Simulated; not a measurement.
# TiBr2F2: trial inputs and their diagnosis

4 inputs were typed for TiBr2F2. Each is run as it stands; the log then has to tell whether the result can be used.

The runs use an electronic-structure code, Gaussian basis; the settings change from run to run.

## 1. The molecule

The structure was relaxed beforehand with PBE0-D4 in a triple-zeta def2 set.

SMILES `[F][Ti]([F])([Br])[Br]`, 5 atoms, charge 0, spin multiplicity 1.

Atoms are counted from 1 here; the program's logs count them from 0.

Bond lengths: F1–Ti2 1.733 Å, Ti2–F3 1.733 Å, Ti2–Br4 2.325 Å, Ti2–Br5 2.325 Å. Angles: F1–Ti2–F3 109.3°, F1–Ti2–Br4 109.5°, F1–Ti2–Br5 109.5°, F3–Ti2–Br4 109.5°, F3–Ti2–Br5 109.5°, Br4–Ti2–Br5 109.6°.

Geometry (Å):

```
F     0.0512   -0.3628    1.7720
Ti    0.0948   -0.0945    0.0606
F     1.3951   -1.0080   -0.6305
Br   -1.9179   -0.7755   -0.8824
Br    0.4265    2.1672   -0.3612
```

## 2. Try 1

in.yaml reads:

```yaml
crystal:
  periodic: [false, false, false]
  atoms:
    - {symbol: F, position_ang: [0.051229, -0.362833, 1.772012]}
    - {symbol: Ti, position_ang: [0.094778, -0.094523, 0.060594]}
    - {symbol: F, position_ang: [1.395116, -1.007965, -0.630481]}
    - {symbol: Br, position_ang: [-1.917856, -0.775523, -0.882355]}
    - {symbol: Br, position_ang: [0.426532, 2.167245, -0.361171]}
basis:
  gaussian: {orbitals: def2-mTZVP, fitting: {mean_field: cc-pVTZ-jkfit}, final_grid: {core_spheres: 8, valence_spheres: 7, degree: 23}}
hamiltonian: {xc: {name: B3LYP}}
accuracy: high
```

Command:

```
$ dft run in.yaml --threads 4 --pin off --events-out ev --progress --plain --max-ram 11315MiB
```

Output:

```text
Functional definition: B3LYP
  name "B3LYP"
  cite "Stephens, Devlin, Chabalowski & Frisch, J. Phys. Chem. 98, 11623 (1994) doi:10.1021/j100096a001"
  cite "Becke, Phys. Rev. A 38, 3098 (1988) doi:10.1103/PhysRevA.38.3098"
  cite "Lee, Yang & Parr, Phys. Rev. B 37, 785 (1988) doi:10.1103/PhysRevB.37.785"
  cite "Vosko, Wilk & Nusair, Can. J. Phys. 58, 1200 (1980) doi:10.1139/p80-159"
  parameter a0 = 0.2
  parameter ax = 0.72
  parameter ac = 0.81
  exchange = (1 - a0 - ax)*slater_x + ax*b88_x + a0*exact_x
  correlation = (1 - ac)*vwn_rpa_c + ac*lyp_c
Error: <dir> the basis set cc-pVTZ-JKFIT has no functions for Ti
```

Wall time 0.1 s (4 threads of Arm Neoverse V1, shared host).

Diagnosis: The program refused the input. The fitting set named has no entry for an element of this molecule. Cure: leave the fitting key out, or name a set that covers all elements and suits the basis.

## 3. Try 2

in.yaml reads:

```yaml
crystal:
  periodic: [false, false, false]
  atoms:
    - {symbol: F, position_ang: [0.058381, -0.357665, 1.772024]}
    - {symbol: Ti, position_ang: [0.092110, -0.105316, 0.050405]}
    - {symbol: h, position_ang: [1.422265, -1.041847, -0.561316]}
    - {symbol: Br, position_ang: [-1.910033, -0.730306, -0.882344]}
    - {symbol: Br, position_ang: [0.440819, 2.126649, -0.319208]}
basis:
  gaussian: {orbitals: def2-SVP}
hamiltonian: {xc: {name: HF}}
correlation: {method: rpa}
scf: {lower_state_search: light}
```

The command is unchanged.

Output:

```text
Error: YAML parse error: error: line 6 column 16: `h` is not an element symbol (H … Og, case-exact)
 --> <input>:6:16
  |
4 |     - {symbol: F, position_ang: [0.058381, -0.357665, 1.772024]}
5 |     - {symbol: Ti, position_ang: [0.092110, -0.105316, 0.050405]}
6 |     - {symbol: h, position_ang: [1.422265, -1.041847, -0.561316]}
  |                ^ `h` is not an element symbol (H … Og, case-exact)
7 |     - {symbol: Br, position_ang: [-1.910033, -0.730306, -0.882344]}
8 |     - {symbol: Br, position_ang: [0.440819, 2.126649, -0.319208]}
  |
```

Run time: 0.05 s. Hardware: 4 threads of Arm Neoverse V1, shared host.

What is wrong: The program refused the input. An element symbol is wrong. Its coordinates are also moved off the relaxed structure (shortest distance 1.74 Å, against 1.73 Å), and have to be restored too. To mend it, correct the symbol.

## 4. Try 3

in.yaml reads:

```yaml
crystal:
  periodic: [true, true, true]
  atoms:
    - {symbol: F, position_ang: [0.051229, -0.362833, 1.772012]}
    - {symbol: Ti, position_ang: [0.094778, -0.094523, 0.060594]}
    - {symbol: F, position_ang: [1.395116, -1.007965, -0.630481]}
    - {symbol: Br, position_ang: [-1.917856, -0.775523, -0.882355]}
    - {symbol: Br, position_ang: [0.426532, 2.167245, -0.361171]}
basis:
  gaussian: {orbitals: aug-cc-pVTZ}
hamiltonian: {xc: {name: BHLYP}, dispersion: d3bj}
output: {forces: true}
```

Launched as before.

Output:

```text
Error: YAML parse error: error: line 2 column 3: crystal: missing field `lattice` (a structure is typed as `lattice` and `atoms`, a molecule's as `atoms` in Å alone, or read from a run's directory, `checkpoint`)
 --> <input>:2:3
  |
1 | crystal:
2 |   periodic: [true, true, true]
  |   ^ crystal: missing field `lattice` (a structure is typed as `lattice` and `atoms`, a molecule's as `atoms` in Å alone, or read from a run's directory, `checkpoint`)
3 |   atoms:
4 |     - {symbol: F, position_ang: [0.051229, -0.362833, 1.772012]}
  |
```

Run time: 0.05 s. Hardware: 4 threads of Arm Neoverse V1, shared host.

Diagnosis: The program refused the input. The molecule is marked periodic without a cell. To mend it, set periodic to false, or give a lattice.

## 5. Try 4

in.yaml reads:

```yaml
crystal:
  periodic: [false, false, false]
  atoms:
    - {symbol: F, position_ang: [0.051229, -0.362833, 1.772012]}
    - {symbol: Ti, position_ang: [0.094778, -0.094523, 0.060594]}
    - {symbol: F, position_ang: [1.395116, -1.007965, -0.630481]}
    - {symbol: Br, position_ang: [-1.917856, -0.775523, -0.882355]}
    - {symbol: Br, position_ang: [0.426532, 2.167245, -0.361171]}
basis:
  gaussian: {orbitals: cc-pVDZ, final_grid: {core_spheres: 8, valence_spheres: 7, degree: 23}}
total_charge: -3
magnetization: {spin_polarized: true, initial_magnetization: 1}
hamiltonian: {xc: {name: r2SCAN}, dispersion: d3bjatm}
output: {forces: true}
```

The command is unchanged.

Output:

```text
Functional definition: r2SCAN
  name "r2SCAN"
  cite "Furness, Kaplan, Ning, Perdew & Sun, J. Phys. Chem. Lett. 11, 8208 (2020) doi:10.1021/acs.jpclett.0c02405"
  cite "Furness, Kaplan, Ning, Perdew & Sun, J. Phys. Chem. Lett. 11, 9248 (2020) doi:10.1021/acs.jpclett.0c03077"
  parent r2scan
  parameter k0 = 0.174
  parameter k1 = 0.065
  parameter a1 = 4.9479
  exchange = r2scan_x(k0 = k0, k1 = k1, a1 = a1)
  correlation = r2scan_c
1457 factors; their error is unknown
mean field evaluation 1: about -168591.3313 eV, gradient 1.0e2 eV
mean field evaluation 2: about -168037.9403 eV, gradient 3.3e2 eV
mean field evaluation 4: about -168452.2274 eV, gradient 2.3e2 eV
mean field evaluation 8: about -168633.4608 eV, gradient 1.6e0 eV
mean field evaluation 16: about -168634.6004 eV, gradient 2.2e-1 eV
mean field evaluation 32: about -168634.5544 eV, gradient 1.7e-5 eV
mean field evaluation 64: about -168634.0679 eV, gradient 2.8e-6 eV
mean field evaluation 96: about -168634.5419 eV, gradient 3.5e-3 eV
mean field evaluation 128: about -168633.4103 eV, gradient 4.4e0 eV
mean field evaluation 160: about -168634.2088 eV, gradient 2.1e-1 eV
Error: SIGTERM received: run cancelled behind 171 evaluations of the mean field
```

Run time: 91 s. Hardware: 4 threads of Arm Neoverse V1, shared host.

What is wrong: The run hit its time limit. The charge is far from anything that the molecule holds. The typed spin has to follow the charge. It asks for charge -3; the species has 0. Cure: type the charge that the molecule really has.

## 6. Summary

| try | level | ended | cause | time |
| --- | --- | --- | --- | --- |
| 1 | B3LYP/def2-mTZVP | refused | the fitting set named has no entry for an element of this molecule | 0.1 s |
| 2 | RPA/def2-SVP | refused | an element symbol is wrong | 0.05 s |
| 3 | BHLYP/aug-cc-pVTZ | refused | the molecule is marked periodic without a cell | 0.05 s |
| 4 | r2SCAN/cc-pVDZ | timeout | the charge is far from anything that the molecule holds | 91 s |

**Reading.** 3 refused, 1 timeout. A refusal costs next to no computing time.
